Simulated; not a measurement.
# CHGeP (triplet): one geometry, many settings

Aim: run CHGeP (triplet) at one geometry under a spread of methods and options, and see what each costs and gives.

The runs use an electronic-structure code, Gaussian basis; the settings change from run to run.

21 further runs of the same task are left out: 9 that didn't finish, 12 set aside as unsound or not needed.

**1. The system**

The geometry is a PBE0/def2-TZVP stationary point (not a proven minimum). No spin-orbit coupling is included. The filled d shell of Ge may be among the frozen orbitals whatever the setting's name suggests; the logs give the count.

4 atoms, charge 0, spin multiplicity 3.

Atoms are counted from 1 here; the program's logs count them from 0.

Bond lengths: C1–Ge2 1.748 Å, C1–H4 1.078 Å, Ge2–P3 2.082 Å. Angles: Ge2–C1–H4 152.2°, C1–Ge2–P3 162.6°.

**2. CASSCF(8,5)/STO-3G**

in.yaml

```yaml
crystal:
  periodic: [false, false, false]
  atoms:
    - {symbol: C, position_ang: [0.000000, -0.284291, 2.059111]}
    - {symbol: Ge, position_ang: [0.000000, 0.088210, 0.351243]}
    - {symbol: P, position_ang: [0.000000, -0.096781, -1.723012]}
    - {symbol: H, position_ang: [0.000000, 0.004635, 3.097890]}
basis:
  gaussian: {orbitals: STO-3G}
magnetization: {spin_polarized: false, initial_magnetization: 2}
hamiltonian: {pseudopotentials: {relativity: scalar}}
correlation: {active_space: {window: {electrons: 8, orbitals: 5}}}
scf: {lower_state_search: off}
output: {forces: true}
```

On the command line:

```
$ dft run in.yaml --threads 1 --pin off --events-out ev --progress --plain --max-ram 2393MiB
```

The program printed:

```text
Functional definition: HF
  name "HF"
  cite "Fock, Z. Phys. 61, 126 (1930) doi:10.1007/BF01340294"
  parent pbe
  exchange = exact_x
  correlation = 0
these checks for a lower state are left out or cut short: stability, starts, cluster_reference, orbital_swaps, neighbouring_geometries, increment
352 factors; integrals over basis functions are off by at most 2.5e-5 eV
mean field evaluation 1: about -66500.1406 eV, gradient 1.1e1 eV
mean field evaluation 2: about -66500.1625 eV, gradient 1.1e1 eV
mean field evaluation 4: about -66500.6051 eV, gradient 7.5e0 eV
mean field evaluation 8: about -66501.3429 eV, gradient 1.3e0 eV
mean field evaluation 16: about -66501.4048 eV, gradient 1.2e-2 eV
mean field -66501.40479189 eV, -2443.8815498307 hartree, gradient 2.5e-6 eV, S^2 2.000000; 0 other end points of the search recorded, 0 dependent functions left out
reference -66501.40479189 eV, -2443.8815498307 hartree; 28, 26 occupied and 5, 7 virtual orbitals, 352 factors
state -66501.44258191 eV, -2443.8829385886 hartree
the calculation of the forces begins
Total energy: -66501.44258191 eV, -2443.8829385886 hartree
Relativity: scalar
Atom 0 at     0.000000    -0.284291     2.059111 Å, force    -0.000000     2.099333   -11.339879 eV/Å
Atom 1 at     0.000000     0.088210     0.351243 Å, force     0.000000    -1.656905    12.926063 eV/Å
Atom 2 at     0.000000    -0.096781    -1.723012 Å, force    -0.000000    -0.448702    -1.742241 eV/Å
Atom 3 at     0.000000     0.004635     3.097890 Å, force     0.000000     0.006274     0.156057 eV/Å
Dipole moment:     0.000000    -0.005929    -0.252561 e Å
Checks for a lower state left out: stability, starts, cluster_reference, orbital_swaps, neighbouring_geometries, increment
```

It took 0.57 s on 1 thread of Arm Neoverse V2, shared host.

From the report: 25 determinants; active occupations 2.00, 2.00, 2.00, 1.00, 1.00.

**3. CASSCF(4,9)/6-31G**

in.yaml

```yaml
crystal:
  periodic: [false, false, false]
  atoms:
    - {symbol: C, position_ang: [0.000000, -0.284291, 2.059111]}
    - {symbol: Ge, position_ang: [0.000000, 0.088210, 0.351243]}
    - {symbol: P, position_ang: [0.000000, -0.096781, -1.723012]}
    - {symbol: H, position_ang: [0.000000, 0.004635, 3.097890]}
basis:
  gaussian: {orbitals: 6-31G, fitting: {mean_field: def2-universal-jkfit}}
magnetization: {spin_polarized: false, initial_magnetization: 2}
correlation: {active_space: {window: {electrons: 4, orbitals: 9}}}
accuracy: high
scf: {lower_state_search: off}
```

Launched as before.

The program printed:

```text
Functional definition: HF
  name "HF"
  cite "Fock, Z. Phys. 61, 126 (1930) doi:10.1007/BF01340294"
  parent pbe
  exchange = exact_x
  correlation = 0
these checks for a lower state are left out or cut short: stability, starts, cluster_reference, orbital_swaps, neighbouring_geometries, increment
487 factors; integrals over basis functions are off by at most 3.6e-2 eV
mean field evaluation 1: about -66774.7279 eV, gradient 1.6e1 eV
mean field evaluation 2: about -66774.4373 eV, gradient 1.8e1 eV
mean field evaluation 4: about -66775.8144 eV, gradient 3.3e0 eV
mean field evaluation 8: about -66776.0377 eV, gradient 1.7e0 eV
mean field evaluation 16: about -66776.4688 eV, gradient 1.7e0 eV
mean field -66776.52198284 eV, -2453.9919201172 hartree, gradient 1.3e-8 eV, S^2 2.000000; 0 other end points of the search recorded, 0 dependent functions left out
reference -66776.52198284 eV, -2453.9919201172 hartree; 28, 26 occupied and 25, 27 virtual orbitals, 487 factors
state -66777.88959408 eV, -2454.0421789030 hartree
Total energy: -66777.88959408 eV, -2454.0421789030 hartree
Checks for a lower state left out: stability, starts, cluster_reference, orbital_swaps, neighbouring_geometries, increment
```

Run time: 7 s. Hardware: 1 thread of Arm Neoverse V2, shared host.

From the report: 1,296 determinants; active occupations 1.85, 1.01, 0.98, 0.14, 0.02, 0.00, 0.00, 0.00, 0.00.

**4. BCCD/6-31G**

in.yaml

```yaml
crystal:
  periodic: [false, false, false]
  atoms:
    - {symbol: C, position_ang: [0.000000, -0.284291, 2.059111]}
    - {symbol: Ge, position_ang: [0.000000, 0.088210, 0.351243]}
    - {symbol: P, position_ang: [0.000000, -0.096781, -1.723012]}
    - {symbol: H, position_ang: [0.000000, 0.004635, 3.097890]}
basis:
  gaussian: {orbitals: 6-31G}
magnetization: {spin_polarized: true, initial_magnetization: 2}
hamiltonian: {xc: {name: r2SCAN}}
correlation: {method: bccd, electrons: valence}
output: {forces: true}
```

Same command.

The program printed:

```text
Functional definition: r2SCAN
  name "r2SCAN"
  cite "Furness, Kaplan, Ning, Perdew & Sun, J. Phys. Chem. Lett. 11, 8208 (2020) doi:10.1021/acs.jpclett.0c02405"
  cite "Furness, Kaplan, Ning, Perdew & Sun, J. Phys. Chem. Lett. 11, 9248 (2020) doi:10.1021/acs.jpclett.0c03077"
  parent r2scan
  parameter k0 = 0.174
  parameter k1 = 0.065
  parameter a1 = 4.9479
  exchange = r2scan_x(k0 = k0, k1 = k1, a1 = a1)
  correlation = r2scan_c
550 factors; integrals over basis functions are off by at most 3.1e-4 eV
mean field evaluation 1: about -66831.2474 eV, gradient 4.5e1 eV
mean field evaluation 2: about -66831.2477 eV, gradient 4.5e1 eV
mean field evaluation 4: about -66838.5247 eV, gradient 2.2e1 eV
mean field evaluation 8: about -66843.2976 eV, gradient 1.7e0 eV
mean field evaluation 16: about -66843.3319 eV, gradient 2.2e-3 eV
mean field evaluation 32: about -66830.1266 eV, gradient 2.1e1 eV
mean field -66843.33187097 eV, -2456.4471382206 hartree, gradient 2.9e-6 eV, S^2 2.179843; 1 other end points of the search recorded, 0 dependent functions left out
15 core orbitals not correlated: weight in the atoms' cores, before any rotation towards them, 1.000 or more for the frozen orbitals, at most 0.000 for the correlated occupied ones
reference -66776.79866071 eV, -2454.0020878413 hartree; 13, 11 occupied and 25, 27 virtual orbitals, 550 factors
second order -9.59152852 eV of doubles, -0.54057794 eV of singles
cycle   1  -9.16054177 eV  change    9.7e-1 eV  update   1.3e-1
cycle   2  -9.54894422 eV  change   -3.9e-1 eV  update   5.4e-2
cycle   3  -9.66015705 eV  change   -1.1e-1 eV  update   3.0e-2
cycle   4  -9.71820178 eV  change   -5.8e-2 eV  update   2.0e-2
cycle   5  -9.73262149 eV  change   -1.4e-2 eV  update   1.2e-2
cycle   6  -9.73350524 eV  change   -8.8e-4 eV  update   6.3e-3
cycle   7  -9.73280731 eV  change    7.0e-4 eV  update   3.4e-3
cycle   8  -9.73260776 eV  change    2.0e-4 eV  update   1.8e-3
cycle   9  -9.73297093 eV  change   -3.6e-4 eV  update   1.3e-3
cycle  10  -9.73214887 eV  change    8.2e-4 eV  update   8.4e-4
cycle  11  -9.73261809 eV  change   -4.7e-4 eV  update   4.2e-4
cycle  12  -9.73248624 eV  change    1.3e-4 eV  update   2.0e-4
cycle  13  -9.73258899 eV  change   -1.0e-4 eV  update   8.4e-5
cycle  14  -9.73262843 eV  change   -3.9e-5 eV  update   4.0e-5
cycle  15  -9.73261213 eV  change    1.6e-5 eV  update   2.2e-5
cycle  16  -9.73260844 eV  change    3.7e-6 eV  update   1.2e-5
cycle  17  -9.73260143 eV  change    7.0e-6 eV  update   6.7e-6
cycle  18  -9.73259801 eV  change    3.4e-6 eV  update   4.1e-6
cycle  19  -9.73259768 eV  change    3.4e-7 eV  update   2.0e-6
cycle  20  -9.73259664 eV  change    1.0e-6 eV  update   1.1e-6
cycle  21  -9.73259602 eV  change    6.2e-7 eV  update   6.8e-7
WARN: the results are in doubt because among natural orbitals full CI differs from the method by -0.122 eV
the calculation of the forces begins
Total energy: -66786.53125673 eV, -2454.3597541480 hartree
Atom 0 at     0.000000    -0.284291     2.059111 Å, force    -0.000000    -0.276402     0.653694 eV/Å
Atom 1 at     0.000000     0.088210     0.351243 Å, force     0.000000     0.438045     1.197158 eV/Å
Atom 2 at     0.000000    -0.096781    -1.723012 Å, force     0.000000    -0.215644    -2.094157 eV/Å
Atom 3 at     0.000000     0.004635     3.097890 Å, force     0.000000     0.054001     0.243305 eV/Å
Dipole moment:     0.000000     0.048003     0.316777 e Å
In doubt: among natural orbitals full CI differs from the method by -0.122 eV
```

Run time: 24 s. Hardware: 1 thread of Arm Neoverse V2, shared host.

From the report: ⟨S²⟩ of the determinant 2.180 (pure triplet: 2.00); correlation -9.7326 eV; largest double amplitude 0.12. The program marks this result as in doubt; its last lines say why.

**5. NEVPT4(SD)(10,7)/STO-3G**

in.yaml

```yaml
crystal:
  periodic: [false, false, false]
  atoms:
    - {symbol: C, position_ang: [0.000000, -0.284291, 2.059111]}
    - {symbol: Ge, position_ang: [0.000000, 0.088210, 0.351243]}
    - {symbol: P, position_ang: [0.000000, -0.096781, -1.723012]}
    - {symbol: H, position_ang: [0.000000, 0.004635, 3.097890]}
basis:
  gaussian: {orbitals: STO-3G}
magnetization: {spin_polarized: false, initial_magnetization: 2}
correlation: {method: fic_nevpt4_sd, electrons: all, active_space: {window: {electrons: 10, orbitals: 7}}}
```

Launched as before.

The program printed:

```text
Functional definition: HF
  name "HF"
  cite "Fock, Z. Phys. 61, 126 (1930) doi:10.1007/BF01340294"
  parent pbe
  exchange = exact_x
  correlation = 0
351 factors; integrals over basis functions are off by at most 2.5e-5 eV
mean field evaluation 1: about -66025.3409 eV, gradient 1.1e1 eV
mean field evaluation 2: about -66025.3640 eV, gradient 1.1e1 eV
mean field evaluation 4: about -66025.8284 eV, gradient 7.7e0 eV
mean field evaluation 8: about -66026.5873 eV, gradient 1.3e0 eV
mean field evaluation 16: about -66026.6463 eV, gradient 1.2e-2 eV
mean field evaluation 32: about -66024.6884 eV, gradient 1.3e0 eV
mean field evaluation 64: about -66026.4808 eV, gradient 8.6e-2 eV
mean field evaluation 96: about -66026.5176 eV, gradient 2.9e-2 eV
mean field evaluation 128: about -66026.4982 eV, gradient 6.4e-1 eV
mean field evaluation 160: about -66024.2935 eV, gradient 1.6e1 eV
mean field -66026.64627642 eV, -2426.4344961902 hartree, gradient 2.4e-6 eV, S^2 2.000000; 11 other end points of the search recorded, 0 dependent functions left out
reference -66026.64627642 eV, -2426.4344961902 hartree; 28, 26 occupied and 5, 7 virtual orbitals, 351 factors
state -66028.45877957 eV, -2426.5011044523 hartree
state -66028.45877957 eV, -2426.5011044523 hartree; corrected -66032.56195827 eV, -2426.6518934882 hartree
state -66028.42698720 eV, -2426.4999361045 hartree
state -66028.42698720 eV, -2426.4999361045 hartree; corrected -66032.68769343 eV, -2426.6565141704 hartree
state -66028.42698720 eV, -2426.4999361045 hartree; corrected -66032.68769343 eV, -2426.6565141704 hartree
WARN: the results are in doubt because another end's mean lies 0.032 eV lower, and its corrected mean 0.126 eV higher
Total energy: -66032.68769343 eV, -2426.6565141704 hartree
In doubt: another end's mean lies 0.032 eV lower, and its corrected mean 0.126 eV higher
```

Run time: 8.5 s. Hardware: 1 thread of Arm Neoverse V2, shared host.

From the report: 220 determinants; active occupations 2.00, 2.00, 1.98, 1.82, 1.02, 1.00, 0.18. The program marks this result as in doubt; its last lines say why.

**6. BCCD on UHF/cc-pVDZ**

in.yaml

```yaml
crystal:
  periodic: [false, false, false]
  atoms:
    - {symbol: C, position_ang: [0.000000, -0.284291, 2.059111]}
    - {symbol: Ge, position_ang: [0.000000, 0.088210, 0.351243]}
    - {symbol: P, position_ang: [0.000000, -0.096781, -1.723012]}
    - {symbol: H, position_ang: [0.000000, 0.004635, 3.097890]}
basis:
  gaussian: {orbitals: cc-pVDZ}
magnetization: {spin_polarized: true, initial_magnetization: 2}
hamiltonian: {pseudopotentials: {relativity: scalar}}
correlation: {method: bccd, electrons: outside_noble_gas}
scf: {omitted_lower_state_checks: [cluster_reference]}
```

The command is unchanged.

The program printed:

```text
Functional definition: HF
  name "HF"
  cite "Fock, Z. Phys. 61, 126 (1930) doi:10.1007/BF01340294"
  parent pbe
  exchange = exact_x
  correlation = 0
these checks for a lower state are left out or cut short: cluster_reference
699 factors; integrals over basis functions are off by at most 6.5e-4 eV
mean field evaluation 1: about -67270.1846 eV, gradient 1.6e1 eV
mean field evaluation 2: about -67270.1922 eV, gradient 1.6e1 eV
mean field evaluation 4: about -67272.8249 eV, gradient 4.3e0 eV
mean field evaluation 8: about -67273.7896 eV, gradient 2.4e-1 eV
mean field evaluation 16: about -67268.6334 eV, gradient 1.7e1 eV
mean field evaluation 32: about -67272.2287 eV, gradient 7.0e-1 eV
mean field evaluation 64: about -67273.7834 eV, gradient 6.2e-1 eV
mean field -67273.79387310 eV, -2472.2663250211 hartree, gradient 3.0e-6 eV, S^2 2.836668; 7 other end points of the search recorded, 0 dependent functions left out
20 core orbitals not correlated: weight in the atoms' cores, before any rotation towards them, 0.996 or more for the frozen orbitals, at most 0.002 for the correlated occupied ones
reference -67273.79387310 eV, -2472.2663250211 hartree; 8, 6 occupied and 36, 38 virtual orbitals, 699 factors
second order -6.62611957 eV of doubles, -0.00000000 eV of singles
cycle   1  -7.45450763 eV  change   -8.3e-1 eV  update   1.2e-1
cycle   2  -7.94927620 eV  change   -4.9e-1 eV  update   6.7e-2
cycle   3  -8.14227223 eV  change   -1.9e-1 eV  update   5.1e-2
cycle   4  -8.12907610 eV  change    1.3e-2 eV  update   3.0e-2
cycle   5  -8.09957650 eV  change    2.9e-2 eV  update   1.5e-2
cycle   6  -8.09748895 eV  change    2.1e-3 eV  update   6.9e-3
cycle   7  -8.09231146 eV  change    5.2e-3 eV  update   3.8e-3
cycle   8  -8.09443770 eV  change   -2.1e-3 eV  update   2.5e-3
cycle   9  -8.09701518 eV  change   -2.6e-3 eV  update   1.8e-3
cycle  10  -8.09468265 eV  change    2.3e-3 eV  update   1.0e-3
cycle  11  -8.09596903 eV  change   -1.3e-3 eV  update   6.2e-4
cycle  12  -8.09536796 eV  change    6.0e-4 eV  update   3.8e-4
cycle  13  -8.09533238 eV  change    3.6e-5 eV  update   1.9e-4
cycle  14  -8.09528364 eV  change    4.9e-5 eV  update   1.1e-4
cycle  15  -8.09521930 eV  change    6.4e-5 eV  update   7.0e-5
cycle  16  -8.09522406 eV  change   -4.8e-6 eV  update   5.1e-5
cycle  17  -8.09523077 eV  change   -6.7e-6 eV  update   3.4e-5
cycle  18  -8.09526485 eV  change   -3.4e-5 eV  update   2.0e-5
cycle  19  -8.09526490 eV  change   -4.6e-8 eV  update   1.0e-5
cycle  20  -8.09525868 eV  change    6.2e-6 eV  update   5.4e-6
cycle  21  -8.09525528 eV  change    3.4e-6 eV  update   3.5e-6
WARN: the results are in doubt because among natural orbitals full CI differs from the method by -0.116 eV
Total energy: -67281.88912838 eV, -2472.5638201655 hartree
Relativity: scalar
In doubt: among natural orbitals full CI differs from the method by -0.116 eV
Checks for a lower state left out: cluster_reference
```

Wall time 7 s (1 thread of Arm Neoverse V2, shared host).

From the report: ⟨S²⟩ of the determinant 2.837 (pure triplet: 2.00); correlation -8.0953 eV; largest double amplitude 0.10. The determinant is far from a pure spin state, so its energy mixes those of several spin states (harmless only where they are near-degenerate, as at dissociation). The program marks this result as in doubt; its last lines say why.

**7. MRCISD+Q(2,3)/STO-3G**

in.yaml

```yaml
crystal:
  periodic: [false, false, false]
  atoms:
    - {symbol: C, position_ang: [0.000000, -0.284291, 2.059111]}
    - {symbol: Ge, position_ang: [0.000000, 0.088210, 0.351243]}
    - {symbol: P, position_ang: [0.000000, -0.096781, -1.723012]}
    - {symbol: H, position_ang: [0.000000, 0.004635, 3.097890]}
basis:
  gaussian: {orbitals: STO-3G}
magnetization: {spin_polarized: false, initial_magnetization: 2}
correlation: {method: fic_mrcisd_q, electrons: outside_noble_gas, active_space: {window: {electrons: 2, orbitals: 3}}}
scf: {lower_state_search: full}
```

The command is unchanged.

The program printed:

```text
Functional definition: HF
  name "HF"
  cite "Fock, Z. Phys. 61, 126 (1930) doi:10.1007/BF01340294"
  parent pbe
  exchange = exact_x
  correlation = 0
351 factors; integrals over basis functions are off by at most 2.5e-5 eV
mean field evaluation 1: about -66025.3409 eV, gradient 1.1e1 eV
mean field evaluation 2: about -66025.3640 eV, gradient 1.1e1 eV
mean field evaluation 4: about -66025.8284 eV, gradient 7.7e0 eV
mean field evaluation 8: about -66026.5873 eV, gradient 1.3e0 eV
mean field evaluation 16: about -66026.6463 eV, gradient 1.2e-2 eV
mean field evaluation 32: about -66024.6884 eV, gradient 1.3e0 eV
mean field evaluation 64: about -66026.4808 eV, gradient 8.6e-2 eV
mean field evaluation 96: about -66026.5176 eV, gradient 2.9e-2 eV
mean field evaluation 128: about -66026.4982 eV, gradient 6.4e-1 eV
mean field evaluation 160: about -66024.2935 eV, gradient 1.6e1 eV
mean field evaluation 192: about -65933.7798 eV, gradient 8.4e1 eV
mean field evaluation 224: about -66022.1716 eV, gradient 2.4e-1 eV
mean field evaluation 256: about -66022.1736 eV, gradient 3.1e-1 eV
mean field evaluation 288: about -66024.8443 eV, gradient 4.9e-2 eV
mean field evaluation 320: about -66026.6463 eV, gradient 2.0e-6 eV
mean field -66026.64627642 eV, -2426.4344961902 hartree, gradient 2.4e-6 eV, S^2 2.000000; 16 other end points of the search recorded, 0 dependent functions left out
reference -66026.64627642 eV, -2426.4344961902 hartree; 28, 26 occupied and 5, 7 virtual orbitals, 351 factors
state -66026.64627642 eV, -2426.4344961902 hartree
contracted CI cycle   1: correlation 0.00000000 eV, 0.0000000000 hartree, residual 1.35e1 eV
contracted CI cycle   2: correlation -4.29892006 eV, -0.1579823982 hartree, residual 3.53e0 eV
contracted CI cycle   3: correlation -4.78100545 eV, -0.1756987097 hartree, residual 1.55e0 eV
contracted CI cycle   4: correlation -4.88555368 eV, -0.1795407864 hartree, residual 8.98e-1 eV
contracted CI cycle   5: correlation -4.91466307 eV, -0.1806105367 hartree, residual 3.41e-1 eV
contracted CI cycle   6: correlation -4.91858307 eV, -0.1807545939 hartree, residual 1.23e-1 eV
contracted CI cycle   7: correlation -4.91907113 eV, -0.1807725299 hartree, residual 4.49e-2 eV
contracted CI cycle   8: correlation -4.91913874 eV, -0.1807750145 hartree, residual 1.74e-2 eV
contracted CI cycle   9: correlation -4.91914970 eV, -0.1807754171 hartree, residual 8.15e-3 eV
contracted CI cycle  10: correlation -4.91915184 eV, -0.1807754957 hartree, residual 3.15e-3 eV
contracted CI cycle  11: correlation -4.91915217 eV, -0.1807755079 hartree, residual 1.16e-3 eV
contracted CI cycle  12: correlation -4.91915221 eV, -0.1807755095 hartree, residual 4.31e-4 eV
contracted CI cycle  13: correlation -4.91915222 eV, -0.1807755097 hartree, residual 1.56e-4 eV
state -66026.64627642 eV, -2426.4344961902 hartree; corrected -66032.64389058 eV, -2426.6549044453 hartree
state -66026.51782490 eV, -2426.4297756840 hartree
contracted CI cycle   1: correlation 0.00000000 eV, 0.0000000000 hartree, residual 1.24e1 eV
contracted CI cycle   2: correlation -4.12875203 eV, -0.1517288385 hartree, residual 3.73e0 eV
contracted CI cycle   3: correlation -4.71048715 eV, -0.1731072100 hartree, residual 1.78e0 eV
contracted CI cycle   4: correlation -4.84822608 eV, -0.1781690221 hartree, residual 8.45e-1 eV
contracted CI cycle   5: correlation -4.87847288 eV, -0.1792805714 hartree, residual 3.82e-1 eV
contracted CI cycle   6: correlation -4.88520600 eV, -0.1795280091 hartree, residual 1.87e-1 eV
contracted CI cycle   7: correlation -4.88658186 eV, -0.1795785712 hartree, residual 8.17e-2 eV
contracted CI cycle   8: correlation -4.88681535 eV, -0.1795871517 hartree, residual 2.96e-2 eV
contracted CI cycle   9: correlation -4.88684872 eV, -0.1795883779 hartree, residual 1.17e-2 eV
contracted CI cycle  10: correlation -4.88685348 eV, -0.1795885528 hartree, residual 4.49e-3 eV
contracted CI cycle  11: correlation -4.88685421 eV, -0.1795885798 hartree, residual 1.78e-3 eV
contracted CI cycle  12: correlation -4.88685433 eV, -0.1795885842 hartree, residual 7.08e-4 eV
state -66026.51782490 eV, -2426.4297756840 hartree; corrected -66032.90510236 eV, -2426.6645038012 hartree
state -66026.51782490 eV, -2426.4297756840 hartree; corrected -66032.90510236 eV, -2426.6645038012 hartree
the orbitals are reached from a further start. From the first start the search ends at -66026.64627642 eV, -2426.4344961902 hartree
WARN: 1 active orbitals are nearly empty or full. The corrections depend on them more than the energy does, and are more stable in an active space without them
WARN: the results are in doubt because another end's mean lies 0.128 eV lower, and its corrected mean 0.261 eV higher
Total energy: -66032.90510236 eV, -2426.6645038012 hartree
In doubt: another end's mean lies 0.128 eV lower, and its corrected mean 0.261 eV higher
```

Wall time 9 s (1 thread of Arm Neoverse V2, shared host).

From the report: 4 determinants; active occupations 1.00, 1.00, 0.00. The program marks this result as in doubt; its last lines say why.

(Part 1 of 2 ends here.)
